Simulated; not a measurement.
# OH on AlNi (100)

The task, for AlNi: prepare the clean (100) slab, then compare the adsorption sites of OH.

Computed with an electronic-structure code (DFT PBE+D3(BJ), scalar-relativistic, plane waves, PAW, unless a step's input says otherwise).

1 further run of the same task is left out (set aside as unsound or not needed). Runs told in other sessions of the task aren't counted.

### Step 1. The starting structure

Symmetry: Pm-3m, No. 221, cubic system. The conventional cell has a = 2.857 Å, b = 2.857 Å, c = 2.857 Å, α = 90.00°, β = 90.00°, γ = 90.00°. Al (site symmetry m-3m) is surrounded by 8 Ni at 2.47 Å. Around Ni (site symmetry m-3m) lie 8 Al at 2.47 Å.

Structure file:

```
CELL_PARAMETERS angstrom
2.85742 0.00000 0.00000
0.00000 2.85742 0.00000
0.00000 0.00000 2.85742
ATOMIC_POSITIONS crystal
Al 0.00000 0.00000 0.00000
Ni 0.50000 0.50000 0.50000
```

This cell was relaxed beforehand with the same method: volume 11.67 Å³/atom, gap on the mesh none (metal).

### Step 2. The slab

Planes are indexed in the bulk's conventional cell (Pm-3m (No. 221)), a = 2.857 Å, b = 2.857 Å, c = 2.857 Å, α = 90.00°, β = 90.00°, γ = 90.00°.

A (100) slab, 7.1 Å thick as cut, with 17 Å of vacuum, in a 2×2 surface cell; its outer planes are Al (top) and Ni (bottom).

The slab as cut. Layers, bottom to top:

```
plane  atoms per cell  height over the lowest (Å)
    1             Ni4                        0.00
    2             Al4                        1.43
    3             Ni4                        2.86
    4             Al4                        4.29
    5             Ni4                        5.71
    6             Al4                        7.14
```

### Step 3. The clean surface, relaxed

input.yaml reads:

```yaml
crystal:
  lattice:
    - [5.714846009, 0.0, 0.0]
    - [0.0, 5.714846009, 0.0]
    - [0.0, 0.0, 24.1435575113]
  atoms:
    - { symbol: Ni, position: [0.25, 0.25, 0.3520607929] }
    - { symbol: Ni, position: [0.25, 0.75, 0.3520607929] }
    - { symbol: Ni, position: [0.75, 0.25, 0.3520607929] }
    - { symbol: Ni, position: [0.75, 0.75, 0.3520607929] }
    - { symbol: Al, position: [0.0, 0.0, 0.4112364757] }
    - { symbol: Al, position: [0.0, 0.5, 0.4112364757] }
    - { symbol: Al, position: [0.5, 0.0, 0.4112364757] }
    - { symbol: Al, position: [0.5, 0.5, 0.4112364757] }
    - { symbol: Ni, position: [0.25, 0.25, 0.4704121586] }
    - { symbol: Ni, position: [0.25, 0.75, 0.4704121586] }
    - { symbol: Ni, position: [0.75, 0.25, 0.4704121586] }
    - { symbol: Ni, position: [0.75, 0.75, 0.4704121586] }
    - { symbol: Al, position: [0.0, 0.0, 0.5295878414] }
    - { symbol: Al, position: [0.0, 0.5, 0.5295878414] }
    - { symbol: Al, position: [0.5, 0.0, 0.5295878414] }
    - { symbol: Al, position: [0.5, 0.5, 0.5295878414] }
    - { symbol: Ni, position: [0.25, 0.25, 0.5887635243] }
    - { symbol: Ni, position: [0.25, 0.75, 0.5887635243] }
    - { symbol: Ni, position: [0.75, 0.25, 0.5887635243] }
    - { symbol: Ni, position: [0.75, 0.75, 0.5887635243] }
    - { symbol: Al, position: [0.0, 0.0, 0.6479392071] }
    - { symbol: Al, position: [0.0, 0.5, 0.6479392071] }
    - { symbol: Al, position: [0.5, 0.0, 0.6479392071] }
    - { symbol: Al, position: [0.5, 0.5, 0.6479392071] }
basis:
  ecutwfc: 420
kpoints:
  mp_grid: { grid: [5, 5, 1] }
hamiltonian:
  xc: pbe
  dispersion: d3bj
scf:
  occupations: { method: gaussian, width: 0.1 }
output:
  forces: true
  eigenvalues: true
relax:
  adjacent_minimum: "off"
  f_tol: 0.03
  max_steps: 70
  constraints: [{ sites: [0, 1, 2, 3, 4, 5, 6, 7, 8, 9, 10, 11] }]
efield:
  axis: 3
  dipole_correction: true
```

On the command line:

```console
$ dft run input.yaml --threads 8 --pin off --max-ram 22528MiB --backend cpu --events-out ev --progress --plain --runs-dir out
```

Standard output:

```text
Warning: RAYON_NUM_THREADS=8 ignored (pool sized by the plan → 8); use --threads N
Engine: dft, x86_64-unknown-linux-gnu
Pseudopotentials: kind: paw
Pseudopotential: Ni, paw, valence charge 18, recommended cutoff 420 eV (normal), Ni.paw
Pseudopotential: Al, paw, valence charge 3, recommended cutoff 420 eV (normal), Al.paw
Functional definition: PBE
  parameter kappa = 0.804
  parameter beta = 0.06672455060314922
  exchange = pbe_x(kappa = kappa, mu = beta*pi^2/3)
  correlation = pbe_c(beta = beta)
Crystal: 24 atoms, lattice volume = 788.516 Å³
Basis set: ecut = 420 eV, 15557 PW (Γ), exchange–correlation on 80×80×324 points (8 copies of the dense FFT grid, shifted against one another)
Bands: 152, of which v1, the nominal top of the filled ones, is band 126 counted from 1 (125 counted from 0)
Symmetry: 32 space group operations
Space group: P4mm (ITA 99), of the structure as read, at distance tolerance 9.2e-5 Å
k-points: 6 of 25
Non-local potential: Ni, projectors of the file, l = 0: 3, l = 1: 2, l = 2: 3, l = 3: 1
Non-local potential: Al, projectors of the file, l = 0: 2, l = 1: 2, l = 2: 1
PAW form: soft (Blöchl's): semilocal exchange-correlation on the pseudo side does not see the compensation charge
PAW one-centre angular grid: Ni, 590 points (default); XC on 64 Gauss nodes
PAW one-centre angular grid: Al, 110 points (default); XC on 64 Gauss nodes
Initial density: superposition of atomic densities (neutral atoms: chi_scale 0, normalization atom), corrected by the library's trained network
Initial wavefunctions: pseudopotential atomic-orbital guess
Functional: x = pbe(κ = 0.804, μ = 0.2195149727645171), c = pbe(β = 0.06672455060314922)
SCF iter   1: F=—  HF=-76540.685365 eV  |F-HF|=—  |Δ(HF+E_count)|=         —  Δρ=7.19e-3  dr2=6.58e-1  ethr=1.77e-3  p=0.098 e·Å  D=2.25e-2 V/Å  ΔV_dip=-0.54 eV  dr2_dipole=1.51e-1  V_vac-E_F(+/−)=4.21/4.76 eV  ⟨swp⟩=11.7  Hψ=4436  notcnv=0  defer=5
efield: sawtooth ramp at fractional position 0.9500 (placed from the atoms, in the widest stretch of the axis that holds none; the zero of the levels goes with the place), width 0.1000; the density the first Hamiltonian is built on has a dipole p = 0.098 e·Å; the dipole correction subtracts the counter field D = 2.25e-2 V/Å, which shifts the + side's vacuum level by -0.54 eV against the − side's; the planar-averaged density in the ramp window peaks in size at 2.7e-5 e/Å³
preconditioner: auto → LDOS  [metal: Δε(μ)=0.020 eV  Ē_g=5.665 eV  σ=0.100 eV  W_gap=0.11  n_scr=140 (ndim 8)  ℏωp=16.5 eV  f_vac=0.559  D(μ)=14.93/eV (n_scr^D=86)  β→1.0]
SCF iter   2: F=—  HF=-76540.681596 eV  |F-HF|=—  |Δ(HF+E_count)|=   3.77e-3  Δρ=3.07e-3  dr2=6.21e-2  ethr=2.61e-4  p=0.087 e·Å  D=2.00e-2 V/Å  ΔV_dip=-0.48 eV  dr2_dipole=8.17e-3  V_vac-E_F(+/−)=4.20/4.69 eV  ⟨swp⟩=2.0  Hψ=1320  notcnv=0  defer=65
SCF iter   3: F=—  HF=-76540.701149 eV  |F-HF|=—  |Δ(HF+E_count)|=   1.96e-2  Δρ=5.66e-3  dr2=1.72e-1  ethr=2.47e-5  p=0.085 e·Å  D=1.94e-2 V/Å  ΔV_dip=-0.47 eV  dr2_dipole=3.88e-3  V_vac-E_F(+/−)=4.20/4.67 eV  ⟨swp⟩=2.3  Hψ=1715  notcnv=0  defer=65
SCF iter   4: F=—  HF=-76540.683932 eV  |F-HF|=—  |Δ(HF+E_count)|=   1.72e-2  Δρ=8.01e-4  dr2=2.67e-3  ethr=2.47e-5  p=0.086 e·Å  D=1.97e-2 V/Å  ΔV_dip=-0.48 eV  dr2_dipole=2.59e-6  V_vac-E_F(+/−)=4.20/4.68 eV  ⟨swp⟩=3.5  Hψ=1889  notcnv=0  defer=65
SCF iter   5: F=—  HF=-76540.684891 eV  |F-HF|=—  |Δ(HF+E_count)|=   9.59e-4  Δρ=2.87e-4  dr2=3.89e-4  ethr=1.06e-6  p=0.087 e·Å  D=1.99e-2 V/Å  ΔV_dip=-0.48 eV  dr2_dipole=4.51e-7  V_vac-E_F(+/−)=4.20/4.68 eV  ⟨swp⟩=2.2  Hψ=1352  notcnv=0  defer=43
SCF iter   6: F=—  HF=-76540.684942 eV  |F-HF|=—  |Δ(HF+E_count)|=   5.15e-5  Δρ=1.71e-4  dr2=2.06e-4  ethr=1.55e-7  p=0.087 e·Å  D=1.99e-2 V/Å  ΔV_dip=-0.48 eV  dr2_dipole=1.02e-5  V_vac-E_F(+/−)=4.20/4.68 eV  ⟨swp⟩=2.5  Hψ=1529  notcnv=0  defer=43
SCF iter   7: F=—  HF=-76540.684970 eV  |F-HF|=—  |Δ(HF+E_count)|=   2.79e-5  Δρ=7.17e-5  dr2=3.46e-5  ethr=8.18e-8  p=0.087 e·Å  D=2.00e-2 V/Å  ΔV_dip=-0.48 eV  dr2_dipole=1.06e-7  V_vac-E_F(+/−)=4.20/4.68 eV  ⟨swp⟩=2.0  Hψ=1002  notcnv=0  defer=43
SCF iter   8: F=-76540.684982 eV  HF=-76540.684982 eV  |F-HF|=6.00e-7  |Δ(HF+E_count)|=   1.22e-5  Δρ=1.06e-5  dr2=1.31e-6  ethr=8.93e-9  p=0.088 e·Å  D=2.01e-2 V/Å  ΔV_dip=-0.49 eV  dr2_dipole=6.76e-7  V_vac-E_F(+/−)=4.20/4.68 eV  ⟨swp⟩=33.5  Hψ=4715  notcnv=0
SCF 1 converged in 8 iterations: F = -76540.684982 eV  dr2 = 1.31e-6
relax step   1: F+E_penalty+E_count = -76540.68498175 eV  Δ(F+E_penalty+E_count) = +0.000e0 eV  max|allowed force component| = 3.198e-1 eV/Å  Δτ_max = 0.0000 Å  (8 SCF iters, dr2 threshold 2.25e-5 eV, accepted)
[... 13 lines left out ...]
relax step   2: F+E_penalty+E_count = -76540.70384226 eV  Δ(F+E_penalty+E_count) = -1.886e-2 eV  max|allowed force component| = 2.276e-1 eV/Å  Δτ_max = 0.0251 Å  (7 SCF iters, dr2 threshold 6.39e-6 eV, accepted)
[... 12 lines left out ...]
relax step   3: F+E_penalty+E_count = -76540.72246734 eV  Δ(F+E_penalty+E_count) = -1.863e-2 eV  max|allowed force component| = 2.965e-2 eV/Å  Δτ_max = 0.0433 Å  (9 SCF iters, dr2 threshold 3.24e-6 eV, accepted)
[... 8 lines left out ...]
relax step   4: F+E_penalty+E_count = -76540.72246819 eV  Δ(F+E_penalty+E_count) = -8.527e-7 eV  max|allowed force component| = 2.966e-2 eV/Å  Δτ_max = 0.0000 Å  (4 SCF iters, accepted)
SCF converged after 4 iterations
Free energy (F): -76540.722468 eV
Harris-Foulkes:  -76540.722468 eV  (|F-HF|=1.64e-8)
Internal energy: -76540.651866 eV  (E = F + TS)
E sigma→0 (E₀):  -76540.687167 eV
Entropy (-TS):   -0.070603 eV (-2.942 meV/atom)
Fermi energy:    2.372420 eV
Dipole field:    D = 0.024918 V/Å  (p = 0.108581 e·Å, saw-weighted, corrected)
Work function:   Φ+ = 4.0759 eV   Φ− = 4.6775 eV
Levels:          The Fermi level and band energies are counted from a zero that moves with the ramp; work functions are not
--- Per-component energies (eV) ---
  E_band       = -6890.643535
  E_kinetic    = 3712.188355
  E_local      = -353116.693225  (includes V_loc(G=0)·N_el)
  E_nonlocal   = 7793.590208
  E_hartree    = 171413.961047
  E_xc         = -1498.176120
  E_vxc        = -1664.122509  (∫ρ·V_xc dr)
  E_paw        = -25218.426406  (= ΣΔE_a)
  E_vpaw       = -6446.564559  (= ΣTr[D̂ρ^β])
  E_aug_tail   = 0.005340  (compensation charges beyond the density's cutoff)
  E_efield     = 0.001353  (sawtooth field / dipole correction)
  E_vefield    = 3.075848  (∫n·V_field dr)
  E_ewald      = 120380.932178
  E_disp       = -8.034596  (pairwise vdW)
  E_smearing   = -0.070603  (= −TS)
  E_closure    = 0.000000  (closes the sum)
  Σ components = -76540.722468   (vs F -76540.722468, Δ=0.00e0)
--- Forces (eV/Å), atoms counted from 1 ---
  atom   1  Ni     0.00000000    -0.00000000     0.55925121
  atom   2  Ni     0.00000000     0.00000000     0.55925121
  atom   3  Ni     0.00000000     0.00000000     0.55925121
  atom   4  Ni     0.00000000     0.00000000     0.55925121
  atom   5  Al     0.00000000    -0.00000000    -0.88238861
  atom   6  Al     0.00000000    -0.00000000    -0.88238861
  atom   7  Al     0.00000000    -0.00000000    -0.88238861
  atom   8  Al     0.00000000    -0.00000000    -0.88238861
  atom   9  Ni     0.00000000    -0.00000000     0.33142737
  atom  10  Ni     0.00000000     0.00000000     0.33142737
  atom  11  Ni     0.00000000     0.00000000     0.33142737
  atom  12  Ni     0.00000000     0.00000000     0.33142737
  atom  13  Al    -0.00000000     0.00000000    -0.02966458
  atom  14  Al    -0.00000000    -0.00000000    -0.02966458
  atom  15  Al    -0.00000000    -0.00000000    -0.02966458
  atom  16  Al     0.00000000    -0.00000000    -0.02966458
  atom  17  Ni     0.00000000    -0.00000000     0.00066389
  atom  18  Ni    -0.00000000     0.00000000     0.00066389
  atom  19  Ni     0.00000000     0.00000000     0.00066389
  atom  20  Ni     0.00000000     0.00000000     0.00066389
  atom  21  Al    -0.00000000     0.00000000     0.02071265
  atom  22  Al    -0.00000000     0.00000000     0.02071265
  atom  23  Al    -0.00000000     0.00000000     0.02071265
  atom  24  Al    -0.00000000    -0.00000000     0.02071265
  max |Σ_I F_I| component: 7.78e-6 eV/Å
--- Band table (eV; the first three rows and the last of 6) ---
  k-point 0: bands = ["-101.0197", "-101.0181", "-101.0181", "-101.0166", "-100.9396", "-100.9381", "-100.9381", "-100.9365", "-100.1374", "-100.1358", "-100.1358", "-100.1343", "-61.4454", "-61.4454", "-61.4430", "-61.4430", "-61.4388", "-61.4365", "-61.4365", "-61.4345", "-61.4202", "-61.4202", "-61.4182", "-61.4182", "-61.3922", "-61.3922", "-61.3899", "-61.3899", "-61.3671", "-61.3671", "-61.3651", "-61.3651", "-61.3042", "-61.3020", "-61.3020", "-61.2999", "-60.5759", "-60.5739", "-60.5739", "-60.5719", "-60.5599", "-60.5599", "-60.5578", "-60.5578", "-60.5358", "-60.5358", "-60.5340", "-60.5340", "-8.4719", "-7.2064", "-5.3094", "-4.2981", "-4.2981", "-4.0565", "-4.0565", "-3.4270", "-3.4270", "-3.0786", "-2.8603", "-2.8603", "-2.8113", "-2.7676", "-2.7676", "-2.2543", "-1.5785", "-1.5785", "-1.3892", "-1.2103", "-1.2103", "-1.0236", "-1.0236", "-0.8568", "-0.6336", "-0.5867", "-0.4967", "-0.4647", "-0.3655", "-0.3655", "-0.2998", "-0.2998", "-0.2940", "-0.2940", "-0.1716", "-0.1716", "0.0911", "0.0911", "0.1942", "0.1942", "0.2521", "0.2521", "0.3843", "0.4115", "0.4115", "0.4172", "0.4172", "0.4240", "0.5233", "0.5233", "0.5702", "0.5702", "0.6975", "0.6975", "0.8002", "0.8725", "1.0480", "1.0480", "1.2910", "1.2910", "1.3342", "1.3777", "1.4899", "1.4899", "1.5363", "1.5417", "1.5451", "1.5451", "1.5937", "1.5937", "1.6226", "1.6226", "1.7005", "1.7005", "1.7608", "1.8334", "2.1895", "2.1895", "2.2309", "2.3544", "2.3544", "2.3676", "2.3676", "3.2920", "3.9863", "4.3525", "4.3525", "4.4603", "4.5908", "4.7341", "4.7341", "4.7777", "5.1305", "5.3677", "5.7348", "5.7348", "5.8793", "6.1437", "6.1437", "6.3344", "6.3344", "6.3404", "6.9401", "7.5745"]
[... 3 lines left out ...]
--- Relaxed structure (4 steps of the walk, 4 accepted, 0 SCFs on fresh bases) ---
  F+E_penalty+E_count = -76540.72246819 eV   max|allowed force component| = 2.966e-2 eV/Å
  atoms:
    - { symbol: Ni, position: [0.25000000000000006, 0.25000000000000006, 0.35206079290000003] }
    - { symbol: Ni, position: [0.25000000000000006, 0.7500000000000001, 0.35206079290000003] }
    - { symbol: Ni, position: [0.7500000000000001, 0.25000000000000006, 0.35206079290000003] }
    - { symbol: Ni, position: [0.7500000000000001, 0.7500000000000001, 0.35206079290000003] }
    - { symbol: Al, position: [0.0, 0.0, 0.41123647570000005] }
    - { symbol: Al, position: [0.0, 0.5000000000000001, 0.41123647570000005] }
    - { symbol: Al, position: [0.5000000000000001, 0.0, 0.41123647570000005] }
    - { symbol: Al, position: [0.5000000000000001, 0.5000000000000001, 0.41123647570000005] }
    - { symbol: Ni, position: [0.25000000000000006, 0.25000000000000006, 0.4704121586] }
    - { symbol: Ni, position: [0.25000000000000006, 0.7500000000000001, 0.4704121586] }
    - { symbol: Ni, position: [0.7500000000000001, 0.25000000000000006, 0.4704121586] }
    - { symbol: Ni, position: [0.7500000000000001, 0.7500000000000001, 0.4704121586] }
    - { symbol: Al, position: [5.553837397108709e-32, 2.803879074268474e-32, 0.5302173174111041] }
    - { symbol: Al, position: [-2.480354565699035e-32, 0.5000000000000001, 0.5302173174111041] }
    - { symbol: Al, position: [0.5000000000000001, 2.9656413285531935e-33, 0.5302173174111041] }
    - { symbol: Al, position: [0.5000000000000001, 0.5000000000000001, 0.5302173174111041] }
    - { symbol: Ni, position: [0.25000000000000006, 0.25000000000000006, 0.5915949365012255] }
    - { symbol: Ni, position: [0.25000000000000006, 0.7500000000000001, 0.5915949365012255] }
    - { symbol: Ni, position: [0.7500000000000001, 0.25000000000000006, 0.5915949365012255] }
    - { symbol: Ni, position: [0.7500000000000001, 0.7500000000000001, 0.5915949365012255] }
    - { symbol: Al, position: [-1.401939537134237e-32, -5.392075142823988e-33, 0.6484472491581114] }
    - { symbol: Al, position: [-3.6126903456920725e-32, 0.5000000000000001, 0.6484472491581114] }
    - { symbol: Al, position: [0.5000000000000001, -2.696037571411994e-33, 0.6484472491581114] }
    - { symbol: Al, position: [0.5000000000000001, 0.5000000000000001, 0.6484472491581114] }
```

Wall time 36 s (8 threads of Intel Xeon Platinum 8488C (Sapphire Rapids), shared host); peak memory 3.2 GiB.

The steps of the relaxation:

```csv
step,E - E(step 1) (eV/cell),largest force component (eV/Å)
1,0.0000,0.3198
2,-0.0189,0.2276
3,-0.0375,0.0297
4,-0.0375,0.0297
```

Step 1 is the start.

A dipole layer in the vacuum cancels the field that periodic copies would set up if the slab's two faces differ.

Atoms 1, 2, 3, 4, 5, 6, 7, 8, 9, 10, 11, 12, counted from 1, stay fixed.

This gives work function 4.08 eV (top face), 4.68 eV (bottom face); dipole along +c 0.109 e·Å per cell.

Plane-averaged electrostatic potential energy of an electron across the slab, counted from the Fermi level:

z (Å), V (eV) and a bar:
```
     2.68       4.68 ##############################
     2.98       4.68 ##############################
     3.58       4.68 ##############################
     3.87       4.68 ##############################
     4.17       4.68 ##############################
     4.47       4.68 ##############################
     5.07       4.67 ##############################
     5.37       4.66 ##############################
     5.66       4.65 ##############################
     6.26       4.56 ##############################
     6.56       4.44 ##############################
     6.86       4.19 #############################
     7.15       3.66 ############################
     7.75      -0.40 ######################
     8.05      -6.50 ############
     8.35     -11.50 ####
     8.94      -9.03 ########
     9.24      -6.20 ############
     9.54      -5.74 #############
     9.84      -5.69 #############
    10.43      -6.20 ############
    10.73      -7.62 ##########
    11.03     -11.25 ####
    11.62     -11.92 ###
    11.92      -8.08 #########
    12.22      -6.22 ############
    12.52      -6.07 ############
    13.12      -6.03 #############
    13.41      -5.94 #############
    13.71      -7.72 ##########
    14.31     -13.70 
    14.61     -11.73 ###
    14.90      -8.36 #########
    15.20      -6.61 ############
    15.80      -5.95 #############
    16.10      -5.38 ##############
    16.39      -2.82 ##################
    16.99       2.12 ##########################
    17.29       3.07 ###########################
    17.59       3.56 ############################
    17.88       3.81 #############################
    18.48       4.01 #############################
    18.78       4.04 #############################
    19.08       4.06 #############################
    19.67       4.07 #############################
    19.97       4.07 #############################
    20.27       4.07 #############################
    20.57       4.08 #############################
    21.16       4.08 #############################
    21.46       4.08 #############################
```

[end of part 1 of 4]
